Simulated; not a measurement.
# BaTiO3 (Pm-3m): dielectric-dependent hybrid calculation from a Python script

Aim: a dielectric-dependent hybrid calculation, for BaTiO3 (Pm-3m), run from a script.

Program: the Python package of the program. The levels of theory stand in the script. These are calculated values, not measurements.

**What is known from experiment.**

Bulk $\mathrm{BaTiO_3}$ is a cubic perovskite ($Pm\bar{3}m$) above its Curie point and tetragonal just below it. In single crystals made by solid-state growth, the permittivity at 500 kHz peaks near $136\,^{\circ}\mathrm{C}$ on cooling, while the longitudinal acoustic mode seen by Brillouin scattering jumps near $132\,^{\circ}\mathrm{C}$ [3]. The dielectric constant of a sintered ceramic also places the transition at $132\,^{\circ}\mathrm{C}$ [4]. Calorimetry on a commercial reagent gives 398 K [2], but its 25 K steps fix the transition less closely. Above the transition, the Brillouin shifts for phonons along $\langle 100\rangle$, in backscattering at 532 nm, are about 53 GHz (longitudinal) and 41 GHz (transverse) [3]. A static calculation on the ideal cubic cell finds unstable polar modes, which anharmonic motion stabilises in the hot crystal.

At room temperature the bulk is tetragonal, but fine powders can look cubic. Diffuse reflectance of nanocrystalline powders described as cubic, read from the first derivative of the spectrum, gives optical gaps of 3.20 eV for a sol-gel product calcined at $700\,^{\circ}\mathrm{C}$, with minor $\mathrm{Ba_2TiO_4}$, and 3.28 eV for a commercial nanocrystalline reference [1]. Kubelka-Munk analysis of the same samples gives gaps 0.1 to 0.2 eV lower [1], so the choice of reading matters about as much as the difference between the powders. Local off-centring of titanium, which can persist in powders that look cubic on average, tends to widen the gap relative to the ideal cubic cell.

Sources

[1] "Influence of Rapid Heat Treatment on the Photocatalytic Activity and Stability of Barium Titanates Against a Broad Range of Pollutants" (2024, doi:10.3390/molecules29225350)
[2] "Heat Capacity and Thermodynamic Functions of Titanium-Manganites of Lanthanum, Lithium and Sodium of LaLi2TiMnO6 and LaNa2TiMnO6" (2023, doi:10.3390/molecules28135194)
[3] "Precursor Phenomena of Barium Titanate Single Crystals Grown Using a Solid-State Single Crystal Growth Method Studied with Inelastic Brillouin Light Scattering and Birefringence Measurements" (2018, doi:10.3390/molecules23123171)
[4] "BaTiO3 Functional Perovskite as Photocathode in Microbial Fuel Cells for Energy Production and Wastewater Treatment" (2023, doi:10.3390/molecules28041894)

This is context; the session makes no direct comparison.

## (1) The system

Symmetry: Pm-3m, No. 221, cubic system. The conventional cell has a = 4.006 Å, b = 4.006 Å, c = 4.006 Å, α = 90.00°, β = 90.00°, γ = 90.00°. Ba (site symmetry m-3m) has 12 O at 2.83 Å in its first shell of neighbours. Ti (site symmetry m-3m) has 6 O at 2.00 Å in its first shell of neighbours. O (site symmetry 4/mmm) is surrounded by 2 Ti at 2.00 Å and 4 Ba at 2.83 Å.

The script holds or builds the structure itself.

## (2) The code

Input file ddh_batio3.py:

```python
# -*- coding: utf-8 -*-
"""A hybrid whose exact exchange is one over the dielectric constant of BaTiO3."""

import dft as az
import numpy as np


def count_gap(report):
    # lowest empty less highest filled band, counting bands; zero where they overlap
    return max(report.get("gap_by_band_count_ev") or 0.0, 0.0)

cell = (
    az.Lattice.from_parameters(4.006, 4.006, 4.006, alpha=90.0, beta=90.0, gamma=90.0)
    .atom("Ba", (0.5, 0.5, 0.5))
    .atom("Ti", (0.0, 0.0, 0.0))
    .atom("O", (0.5, 0.0, 0.0))
    .atom("O", (0.0, 0.5, 0.0))
    .atom("O", (0.0, 0.0, 0.5))
)

calculation = (
    cell.calculation()
    .kpoints(4, 4, 4)
    .basis(450)
    .occupations("fixed")
    .band_table()
)
semilocal = calculation.functional("pbesol").run(threads=1).report
hybrid = calculation.functional(exchange="pbesol", correlation="pbesol", exact_fraction="inverse_dielectric").run(threads=1).report
alpha = hybrid["hybrid"]["exact_exchange_fraction"]
print(f"fraction of exact exchange {alpha:.4f}, so eps_inf = {1 / alpha:.2f}")
print(f"gap by band count: {count_gap(semilocal):.3f} eV semilocal, {count_gap(hybrid):.3f} eV hybrid")
```

## (3) The input behind the calls

The package turns the script's settings into the engine's input (first run):

```yaml
crystal:
  lattice:
    a: 4.006
    b: 4.006
    c: 4.006
    alpha: 90.0
    beta: 90.0
    gamma: 90.0
  atoms:
    - { symbol: Ba, position: [0.5, 0.5, 0.5] }
    - { symbol: Ti, position: [0.0, 0.0, 0.0] }
    - { symbol: O, position: [0.5, 0.0, 0.0] }
    - { symbol: O, position: [0.0, 0.5, 0.0] }
    - { symbol: O, position: [0.0, 0.0, 0.5] }
basis:
  ecutwfc: 450.0
kpoints:
  mp_grid:
    grid: [4, 4, 4]
hamiltonian:
  xc: pbesol
scf:
  occupations:
    method: fixed
output:
  eigenvalues: true
```

## (4) The run

Run with:

```console
$ python ddh_batio3.py
```

What it wrote:

```text
fraction of exact exchange 0.1477, so eps_inf = 6.77
gap by band count: 1.743 eV semilocal, 2.968 eV hybrid
```

Wall time 45 s (1 thread of AMD EPYC 7R43 (Zen 3), shared host); peak memory 1.5 GiB.

## (5) Inputs of later runs

The engine's inputs for the other runs:

Run 2, against run 1:

```diff
@@ -21 +21,5 @@
-  xc: pbesol
+  xc:
+    exchange: pbesol
+    correlation: pbesol
+    exx:
+      coeff: inverse_dielectric
```

## (6) What each run gave

From the records of these 2 runs:

```tsv
run	functional	hamiltonian.xc.exchange	hamiltonian.xc.correlation	energy (eV/atom)	gap on the mesh (eV)	SCF cycles	CPU time (s)
1	pbesol	not set	not set	-2005.4869	1.74	7	0.9
2	not set	pbesol	pbesol	-2010.3153	2.97	12	41
```

Totals under unlike functionals or potentials can't be compared directly.

## (7) Results

| quantity | value |
| --- | --- |
| runs compared | 2 |
| gap on the mesh | 1.74 (pbesol) to 2.97 eV (the functional composed in the script) |

The fraction is 0.1477, one over a mean dielectric constant (a third of the trace) of 6.77. It opens the gap from 1.743 to 2.968 eV, by 1.22 eV. Notes:
- No spin polarisation was allowed.
- Levels are Kohn-Sham eigenvalues on this mesh, without spin-orbit coupling.
- The gaps are those of a coarse mesh; the run finds the dielectric constant of the semilocal functional on meshes of its own.
